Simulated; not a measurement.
**TePd: stress in a strained cell**

Aim: deform TePd (zz strain of +1 %) and compute stress, forces and field gradients with LAPW, PAW and all-electron datasets made for the crystal.

Program: an electronic-structure code. Level of theory: DFT PBEsol, scalar-relativistic. These are calculated values, not measurements.

### 1 The system as given

Symmetry: P6_3/mmc, No. 194, hexagonal system. Conventional cell: a = 4.152 Å, b = 4.152 Å, c = 5.672 Å, α = 90.00°, β = 90.00°, γ = 120.00°. Te (site symmetry -6m2) is surrounded by 6 Pd at 2.79 Å. Around Pd (site symmetry -3m) lie 6 Te at 2.79 Å and 2 Pd at 2.84 Å.

Coordinates:

```cif
data_structure
_symmetry_space_group_name_H-M 'P 1'
_symmetry_Int_Tables_number 1
_cell_length_a 4.1521
_cell_length_b 4.1521
_cell_length_c 5.6719
_cell_angle_alpha 90.000
_cell_angle_beta 90.000
_cell_angle_gamma 120.000
_cell_volume 84.68
loop_
_atom_site_label
_atom_site_type_symbol
_atom_site_fract_x
_atom_site_fract_y
_atom_site_fract_z
_atom_site_occupancy
Te1 Te 0.33333 0.66667 0.25000 1
Te2 Te 0.66667 0.33333 0.75000 1
Pd1 Pd 0.00000 0.00000 0.00000 1
Pd2 Pd 0.00000 0.00000 0.50000 1
```

Atoms are numbered in the order of the input: Te1, Te2, Pd3, Pd4.

### 2 The deformed structure

Space group P6_3/mmc before, P6_3/mmc after.

### 3 Full-potential LAPW

File input.yaml:

```yaml
crystal:
  lattice:
    - [4.1520982337, 0.0, 0.0]
    - [-2.0760491169, 3.5958225494, 0.0]
    - [0.0, 0.0, 5.728619]
  atoms:
    - { symbol: Te, position: [0.3333333333, 0.6666666667, 0.25] }
    - { symbol: Te, position: [0.6666666667, 0.3333333333, 0.75] }
    - { symbol: Pd, position: [0.0, 0.0, 0.0] }
    - { symbol: Pd, position: [0.0, 0.0, 0.5] }
kpoints:
  mp_grid: { grid: [11, 11, 7] }
  band_path:
    path:
      - [0.0, 0.0, 0.0]
      - [0.5, 0.0, 0.0]
      - [0.3333333333, 0.3333333333, 0.0]
      - [0.0, 0.0, 0.0]
      - [0.0, 0.0, 0.5]
      - [0.5, 0.0, 0.5]
      - [0.3333333333, 0.3333333333, 0.5]
      - [0.0, 0.0, 0.5]
      - [0.5, 0.0, 0.5]
    npoints: 5
scf:
  occupations: { method: fermi_dirac, width: 0.03 }
hamiltonian:
  xc: pbesol
  pseudopotentials: { kind: all_electron, lapw: { basis_error: 0.001 } }
output:
  forces: true
  stress: true
  eigenvalues: true
```

On the command line:

```console
$ dft run input.yaml --threads 1 --pin off --max-ram 4096MiB --backend cpu --events-out ev --progress --plain --runs-dir out
```

Log, cut to the lines that bear on the results:

```text
LAPW: plane waves up to 8.177 Å⁻¹, error target 1.0e-3 eV per atom; small_component_spin mean_spin; Pd in spheres of 1.404 Å, 28 of its electrons in bands, Dirac shells []; Te in spheres of 1.388 Å, 24 of its electrons in bands, Dirac shells []
[...]
Pseudopotentials: kind: all_electron
Pseudopotential: Te, LAPW, valence charge 24, Koelling and Harmon's equation, gaussian nucleus
Pseudopotential: Pd, LAPW, valence charge 28, Koelling and Harmon's equation, gaussian nucleus
Functional definition: PBEsol
[...]
Crystal: 4 atoms, lattice volume = 85.529 Å³
Basis set: ecut = 254.74024105866752 eV, 795 PW (Γ), exchange–correlation at level 2
Bands: 63, of which v1, the nominal top of the filled ones, is band 52 counted from 1 (51 counted from 0)
Symmetry: 24 space group operations
Space group: P63/mmc (ITA 194), of the structure as read, at distance tolerance 4.4e-5 Å
k-points: 64 of 847
[...]
SCF iter   1: F=—  HF=-644097.867559 eV  |F-HF|=—  |Δ(HF+E_count)|=         —  Δρ=5.49e-2  dr2=4.51e0  ethr=4.33e-3  ⟨swp⟩=2.0  Hψ=25290  notcnv=0
[...]
the basis was enlarged: its passes take 470.6 KiB over the memory plan, 1 of 1 planned eigensolver slots
[...]
SCF iter   8: F=-644094.383509 eV  HF=-644094.383509 eV  |F-HF|=5.36e-9  |Δ(HF+E_count)|=   1.42e-7  Δρ=4.08e-6  dr2=8.76e-9  ethr=2.39e-10  ⟨swp⟩=2.0  Hψ=11664  notcnv=0
[...]
NSCF: frozen V_eff on 41 k-points
SCF converged after 8 iterations
Free energy (F): -644094.383509 eV
[...]
E sigma→0 (E₀):  -644094.380063 eV
Entropy (-TS):   -0.006893 eV (-1.723 meV/atom)
Fermi energy:    16.821595 eV
[...]
--- Forces (eV/Å), atoms counted from 1 ---
  atom   1  Te     0.00000000     0.00000000    -0.00000000
  atom   2  Te    -0.00000000    -0.00000000     0.00000000
  atom   3  Pd    -0.00000000     0.00000000     0.00000000
  atom   4  Pd     0.00000000     0.00000000     0.00000000
[...]
--- Stress (GPa, compression-positive) ---
       -1.236895      -0.000000      -0.000000
       -0.000000      -1.236895      -0.000000
       -0.000000      -0.000000      -3.022682
  P = ⅓ Tr σ = -1.8322 GPa (-18.322 kbar)
--- Band table (eV; the first three rows and the last of 64) ---
[...]
```

Wall time 99 s (1 thread of Arm Neoverse V2, shared host); peak memory 0.8 GiB.

Result: pressure -1.83 GPa; no gap.

### 4 PAW on the default files

File input.yaml:

```yaml
crystal:
  lattice:
    - [4.1520982337, 0.0, 0.0]
    - [-2.0760491169, 3.5958225494, 0.0]
    - [0.0, 0.0, 5.728619]
  atoms:
    - { symbol: Te, position: [0.3333333333, 0.6666666667, 0.25] }
    - { symbol: Te, position: [0.6666666667, 0.3333333333, 0.75] }
    - { symbol: Pd, position: [0.0, 0.0, 0.0] }
    - { symbol: Pd, position: [0.0, 0.0, 0.5] }
kpoints:
  mp_grid: { grid: [11, 11, 7] }
scf:
  occupations: { method: fermi_dirac, width: 0.03 }
hamiltonian:
  xc: pbesol
  pseudopotentials: { kind: paw }
output:
  forces: true
  stress: true
  eigenvalues: true
  efg: { contact_densities: true }
  write_density: true
  write_potential: true
  elf: true
  volumetric_format: npy
```

On the command line:

```console
$ dft run input.yaml --threads 1 --pin off --max-ram 4096MiB --backend cpu --events-out ev --progress --plain --runs-dir out
```

Log, cut to the lines that bear on the results:

```text
Pd, Te: output.efg is read without spin–orbit coupling, which moves field gradients at and beside such atoms by some per cent and up to a factor of two; PAW files take it under magnetization.noncollinear and magnetization.spin_orbit
[...]
Pseudopotentials: kind: paw
Pseudopotential: Te, paw, valence charge 16, recommended cutoff 420 eV (normal)
Pseudopotential: Pd, paw, valence charge 18, recommended cutoff 420 eV (normal)
[... 1 set-up line as earlier in the session ...]
[...]
Crystal: 4 atoms, lattice volume = 85.529 Å³
Basis set: ecut = 420 eV, 1657 PW (Γ), exchange–correlation on 60×60×80 points (8 copies of the dense FFT grid, shifted against one another)
Bands: 41, of which v1, the nominal top of the filled ones, is band 34 counted from 1 (33 counted from 0)
[... 2 set-up lines as earlier in the session ...]
k-points: 64 of 847
[...]
--- Stress (GPa, compression-positive) ---
       -1.231074       0.000000      -0.000000
       -0.000000      -1.231074      -0.000000
       -0.000000      -0.000000      -3.005799
  P = ⅓ Tr σ = -1.8226 GPa (-18.226 kbar)
--- PAW observables at the nuclei: V_zz in 10²¹ V/m², potentials from the cell's mean, atoms counted from 1 ---
  atom   1  Te V_zz =    +2.370717   η = 0.0000   by run symmetry: allowed
            electrostatic potential = -8652.748448 V   contact ρ = 1466682.950843 e/Å³
  atom   2  Te V_zz =    +2.370717   η = 0.0000   by run symmetry: allowed
            electrostatic potential = -8652.748448 V   contact ρ = 1466682.950843 e/Å³
  atom   3  Pd V_zz =    -2.306374   η = 0.0000   by run symmetry: allowed
            electrostatic potential = -7250.460414 V   contact ρ = 864329.058079 e/Å³
  atom   4  Pd V_zz =    -2.306374   η = 0.0000   by run symmetry: allowed
            electrostatic potential = -7250.460414 V   contact ρ = 864329.058079 e/Å³
--- Band table (eV; the first three rows and the last of 64) ---
[...]
```

Wall time 17 s (1 thread of Arm Neoverse V2, shared host); peak memory 0.51 GiB.

Read from it: pressure -1.82 GPa; no gap; Vzz Te1 2.37 (η = 0.00), Pd3 -2.31 (η = 0.00) (10²¹ V/m²).

Density in a lattice plane of the grid's cell (edges 4.15 and 5.73 Å, at 0.000 of the third edge), which holds Pd.

Ten even steps from ' ' (0.12 e/Å³) to '@' (13.88 e/Å³):
```
%%##==::                      ::==##
==--::                          ::--
..                                  
                                    
                                    
                                    
..                                  
==--::                          ::--
%%##++::                      ::++##
@@@@**::                      ::**@@
%%##++::                      ::++##
==--::                          ::--
..                                  
                                    
                                    
                                    
..                                  
==--::                          ::--
%%##==::                      ::==##
@@@@**::                      ::**@@
```
Columns run along the first of these edges and rows up along the second, over one cell in 18 and 20 even steps from the bottom left corner. Atoms in the plane (fractional): Pd at (0.00, 0.00), Pd at (0.00, 0.50).

ELF in the same plane.

Ten even steps from '0' (0.16) to '9' (0.55):
```
579841111111114897
998521234543212589
653112477877421135
110024788888742001
000125788888752100
110024788888742001
653112477877421135
998521234543212589
579841111111114897
148841000000014884
579841111111114897
998521234543212589
653112477877421135
110024788888742001
000125788888752100
110024788888742001
653112477877421135
998521234543212589
579841111111114897
148851000000015884
```
Columns run along the first of these edges and rows up along the second, over one cell in 18 and 20 even steps from the bottom left corner. Atoms in the plane (fractional): Pd at (0.00, 0.00), Pd at (0.00, 0.50).

Both are smooth fields of the valence electrons: close to the nuclei they are not physical.

Maxima of ELF outside the ion cores: 0.55 beside Te, off the lines to its neighbours, 1.2 Å from Te; 0.54 on the Te–Pd line, 1.1 Å from Te.

### 5 Datasets made for this crystal

input.yaml, as its differences from that of step 4:

```diff
@@ -16,3 +16,3 @@
   xc: pbesol
-  pseudopotentials: { kind: paw }
+  pseudopotentials: { kind: all_electron, datasets: crystal }
 output:
@@ -22,5 +22 @@
   efg: { contact_densities: true }
-  write_density: true
-  write_potential: true
-  elf: true
-  volumetric_format: npy
```

On the command line:

```console
$ dft run input.yaml --threads 1 --pin off --max-ram 4096MiB --backend cpu --events-out ev --progress --plain --runs-dir out
```

Log:

```text
hamiltonian.pseudopotentials.datasets: crystal makes datasets for this crystal and solves the spheres of its atoms anew in each pass: cutoff 260.0 eV, the density's 1040.0 eV; for an error of 0.50 meV an atom under PBE, 2.0 meV for the cell; an energy difference from a run of another recipe may be off by several times the error for the cell, under r2SCAN by more, where some 0.1 meV an atom stays at smaller errors; Pd in spheres of 1.376 Å, 10 of its electrons in bands, 8 on its site; Te in spheres of 1.376 Å, 6 of its electrons in bands, 10 on its site; only band paths and densities of states list, in semicore columns, the levels of the semicore shells that are solved separately: 4s of Pd, 4p of Pd, 4d of Te
band count auto-derived: 21 (N_el = 32.0; filled up to band 16; 20 by the electrons, moments and atoms)
Pd, Te: output.efg is read without spin–orbit coupling, which moves field gradients at and beside such atoms by some per cent and up to a factor of two; PAW files take it under magnetization.noncollinear and magnetization.spin_orbit
Engine: dft
[... 1 set-up line as earlier in the session ...]
Pseudopotential: Te, paw, valence charge 16, recommended cutoff 260 eV (normal), Koelling and Harmon's equation, gaussian nucleus
Pseudopotential: Pd, paw, valence charge 18, recommended cutoff 260 eV (normal), Koelling and Harmon's equation, gaussian nucleus
[... 1 set-up line as earlier in the session ...]
  exchange = pbesol_x
  correlation = pbesol_c
Crystal: 4 atoms, lattice volume = 85.529 Å³
Basis set: ecut = 260 eV, 819 PW (Γ), exchange–correlation on 48×48×64 points (8 copies of the dense FFT grid, shifted against one another)
Bands: 21, of which v1, the nominal top of the filled ones, is band 16 counted from 1 (15 counted from 0)
[... 2 set-up lines as earlier in the session ...]
k-points: 64 of 847
Non-local potential: Te, projectors of the file, l = 0: 1, l = 1: 1
Non-local potential: Pd, projectors of the file, l = 0: 1, l = 1: 1, l = 2: 2
PAW form: soft (Blöchl's): semilocal exchange-correlation on the pseudo side does not see the compensation charge
PAW one-centre angular grid: Te, 110 points (default); XC on its mesh's 1857 points in the sphere
PAW one-centre angular grid: Pd, 590 points (default); XC on its mesh's 1877 points in the sphere
Initial density: superposition of atomic densities (neutral atoms: chi_scale 0, normalization atom)
Initial wavefunctions: pseudopotential atomic-orbital guess
Functional: x = pbesol(κ = 0.804, μ = 0.12345679012345678), c = pbesol(β = 0.046)
iter 1 solved again at ethr=5.23e-3 eV; its pass at ethr=1.00e-1 eV (dr2=1.67e0 eV) is discarded
SCF iter   1: F=—  HF=-644094.626503 eV  |F-HF|=—  |Δ(HF+E_count)|=         —  Δρ=3.90e-2  dr2=1.13e0  ethr=5.23e-3  ⟨swp⟩=3.9  Hψ=8307  notcnv=0
preconditioner: auto → Kerker (q_TF=auto, 2.316 Å⁻¹)  [metal: Δε(μ)=0.002 eV  Ē_g=7.456 eV  σ=0.030 eV  W_gap=0.02  n_scr=22 (ndim 8)  ℏωp=22.7 eV  f_vac=0.000  D(μ)=2.53/eV (n_scr^D=22)]
SCF iter   2: F=—  HF=-644094.461885 eV  |F-HF|=—  |Δ(HF+E_count)|=   1.65e-1  Δρ=1.57e-2  dr2=2.08e-1  ethr=3.54e-3  ⟨swp⟩=2.0  Hψ=2691  notcnv=0  defer=1
SCF iter   3: F=—  HF=-644094.396394 eV  |F-HF|=—  |Δ(HF+E_count)|=   6.55e-2  Δρ=7.15e-3  dr2=4.14e-2  ethr=6.49e-4  ⟨swp⟩=3.0  Hψ=2813  notcnv=0  defer=3
SCF iter   4: F=—  HF=-644094.385384 eV  |F-HF|=—  |Δ(HF+E_count)|=   1.10e-2  Δρ=3.28e-3  dr2=1.80e-2  ethr=1.29e-4  ⟨swp⟩=3.3  Hψ=3938  notcnv=0  defer=7
iter 5 solved again at ethr=3.84e-6 eV; its pass at ethr=5.63e-5 eV (dr2=1.23e-3 eV) is discarded
SCF iter   5: F=—  HF=-644094.384603 eV  |F-HF|=—  |Δ(HF+E_count)|=   7.81e-4  Δρ=8.51e-4  dr2=1.15e-3  ethr=3.84e-6  ⟨swp⟩=2.3  Hψ=5638  notcnv=0  defer=1
SCF iter   6: F=—  HF=-644094.384499 eV  |F-HF|=—  |Δ(HF+E_count)|=   1.03e-4  Δρ=1.16e-3  dr2=1.18e-3  ethr=3.58e-6  ⟨swp⟩=3.0  Hψ=3214  notcnv=0  defer=1
SCF iter   7: F=—  HF=-644094.384420 eV  |F-HF|=—  |Δ(HF+E_count)|=   7.97e-5  Δρ=6.12e-4  dr2=3.42e-4  ethr=3.58e-6  ⟨swp⟩=2.0  Hψ=2400  notcnv=0  defer=1
SCF iter   8: F=—  HF=-644094.384333 eV  |F-HF|=—  |Δ(HF+E_count)|=   8.62e-5  Δρ=5.08e-5  dr2=2.83e-6  ethr=1.07e-6  ⟨swp⟩=3.0  Hψ=2691  notcnv=0  defer=1
SCF iter   9: F=—  HF=-644094.384334 eV  |F-HF|=—  |Δ(HF+E_count)|=   9.63e-8  Δρ=1.40e-5  dr2=2.20e-7  ethr=8.85e-9  ⟨swp⟩=3.7  Hψ=3277  notcnv=0  defer=1
SCF iter  10: F=-644094.384334 eV  HF=-644094.384334 eV  |F-HF|=8.73e-9  |Δ(HF+E_count)|=   9.57e-8  Δρ=4.17e-6  dr2=2.54e-8  ethr=6.86e-10  ⟨swp⟩=3.0  Hψ=2791  notcnv=0  defer=1
SCF 1 converged in 10 iterations: F = -644094.384339 eV  dr2 = 2.54e-8
  Residual-converged pass: ⟨swp⟩=4.0  Hψ=3467  notcnv=0  max |occ|·‖R‖ = 6.7e-6 eV (tolerance 6.7e-6 eV)  dr2=2.62e-8  dr2_onsite=5.96e-9  max |Δocc| = 1.3e-9
SCF converged after 10 iterations
Free energy (F): -644094.384339 eV
Harris-Foulkes:  -644094.384339 eV  (|F-HF|=8.73e-9)
Internal energy: -644094.377446 eV  (E = F + TS)
E sigma→0 (E₀):  -644094.380892 eV
Entropy (-TS):   -0.006893 eV (-1.723 meV/atom)
Past the cutoff: the bands carry plane waves up to 1.75 times it, of which those up to 1.5 times it add -0.000204 eV an atom, each by itself; the spheres take 0.000255 eV an atom off the energy for waves past 1.75 times it
By the cutoff:   a pressure is off by up to 0.007 GPa (1.2 times the spheres' own share and the shells' term, over an atom's volume, and 0.004 GPa: a bound that held against runs at twice the plane waves)
Past the cutoffs: a stress includes 0.0010 GPa for waves and charges beyond them, in addition to the slope of what the spheres take
In the spheres:  the bands' charges fall short by 3.5e-7 e at most (sound up to 1e-3), those of shells solved beside the bands by 3.4e-7 e (sound up to 5e-4)
Fermi energy:    16.821566 eV
--- Per-component energies (eV) ---
  The terms above E_closure are by the made datasets' own strengths, without shells solved beside the bands.
--- Forces (eV/Å), atoms counted from 1 ---
  atom   1  Te     0.00000000    -0.00000000    -0.00000000
  atom   2  Te     0.00000000     0.00000000     0.00000000
  atom   3  Pd     0.00000000    -0.00000000    -0.00000000
  atom   4  Pd     0.00000000     0.00000000     0.00000000
  max |Σ_I F_I| component: 4.63e-17 eV/Å
--- Stress (GPa, compression-positive) ---
       -1.237679      -0.000000      -0.000000
       -0.000000      -1.237679      -0.000000
       -0.000000      -0.000000      -3.023094
  P = ⅓ Tr σ = -1.8328 GPa (-18.328 kbar)
  It holds what live shells' own plane waves past their cutoff add
--- PAW observables at the nuclei: V_zz in 10²¹ V/m², potentials from the cell's mean, atoms counted from 1 ---
  atom   1  Te V_zz =    +2.572907   η = 0.0000   by run symmetry: allowed
            electrostatic potential = -8650.785868 V   contact ρ = 1466508.755960 e/Å³
  atom   2  Te V_zz =    +2.572907   η = 0.0000   by run symmetry: allowed
            electrostatic potential = -8650.785868 V   contact ρ = 1466508.755960 e/Å³
  atom   3  Pd V_zz =    -2.259729   η = 0.0000   by run symmetry: allowed
            electrostatic potential = -7248.601155 V   contact ρ = 864331.290134 e/Å³
  atom   4  Pd V_zz =    -2.259729   η = 0.0000   by run symmetry: allowed
            electrostatic potential = -7248.601155 V   contact ρ = 864331.290134 e/Å³
--- Band table (eV; the first three rows and the last of 64) ---
  k-point 0: bands = ["3.3478", "5.6472", "10.2825", "11.4179", "11.4179", "12.3699", "13.1750", "13.1750", "13.5891", "13.5891", "14.6048", "14.6048", "15.7190", "15.7190", "16.4523", "17.2153", "18.5747", "18.5747", "19.1346"]
  k-point 1: bands = ["3.4246", "5.4549", "10.5714", "11.4877", "11.4877", "12.4532", "13.2252", "13.2252", "13.3991", "13.3991", "14.4298", "14.4298", "16.0521", "16.0521", "16.1764", "16.6994", "18.5033", "18.5033", "19.4088"]
  k-point 2: bands = ["3.6511", "5.0023", "11.2911", "11.6938", "11.6938", "12.6473", "12.9555", "12.9555", "13.3700", "13.3700", "14.1490", "14.1490", "15.5848", "15.7365", "16.6884", "16.6884", "18.2800", "18.2800", "20.0520"]
  k-point 63: bands = ["5.0557", "5.0781", "10.9613", "11.0584", "11.5488", "12.0510", "12.4846", "12.5244", "13.6230", "13.8463", "13.8783", "14.0302", "14.3988", "14.4653", "14.8503", "15.0346", "18.4626", "18.7445", "21.5296"]
```

Wall time 20 s (1 thread of Arm Neoverse V2, shared host); peak memory 0.71 GiB.

In short: pressure -1.83 GPa; no gap; Vzz Te1 2.57 (η = 0.00), Pd3 -2.26 (η = 0.00) (10²¹ V/m²).

### 6 Side by side

Stress (GPa, compression positive):

```
          method     xx     yy     zz    yz    xz    xy
            LAPW  -1.24  -1.24  -3.02  0.00  0.00  0.00
             PAW  -1.23  -1.23  -3.01  0.00  0.00  0.00
crystal datasets  -1.24  -1.24  -3.02  0.00  0.00  0.00
```

| method | pressure (GPa) | Vzz Te1 (10²¹ V/m²) | Vzz Pd3 (10²¹ V/m²) | SCF cycles, by the record's count |
| --- | --- | --- | --- | --- |
| LAPW | -1.83 | – | – | 8 |
| PAW | -1.82 | 2.37 | -2.31 | 6 |
| crystal datasets | -1.83 | 2.57 | -2.26 | 10 |

### 7 Results

```
                                 quantity                                              value
                                 pressure  LAPW -1.83, PAW -1.82, crystal datasets -1.83 GPa
largest shear or deviatoric stress (LAPW)                                           1.19 GPa
```

The largest part of the stress beyond the pressure is 1.19 GPa in size, in the zz component; the atoms are carried along and not relaxed. No run of the undeformed cell stands beside it, so pressure and stress hold what the given cell had before the change, as far as its symmetry allows. PAW: stress within 0.02 GPa of LAPW. Crystal datasets: stress within 0.01 GPa of LAPW. Spin-orbit coupling is left out, though the cell holds Te; in elements this heavy it can shift bands and gaps by tenths of an eV.
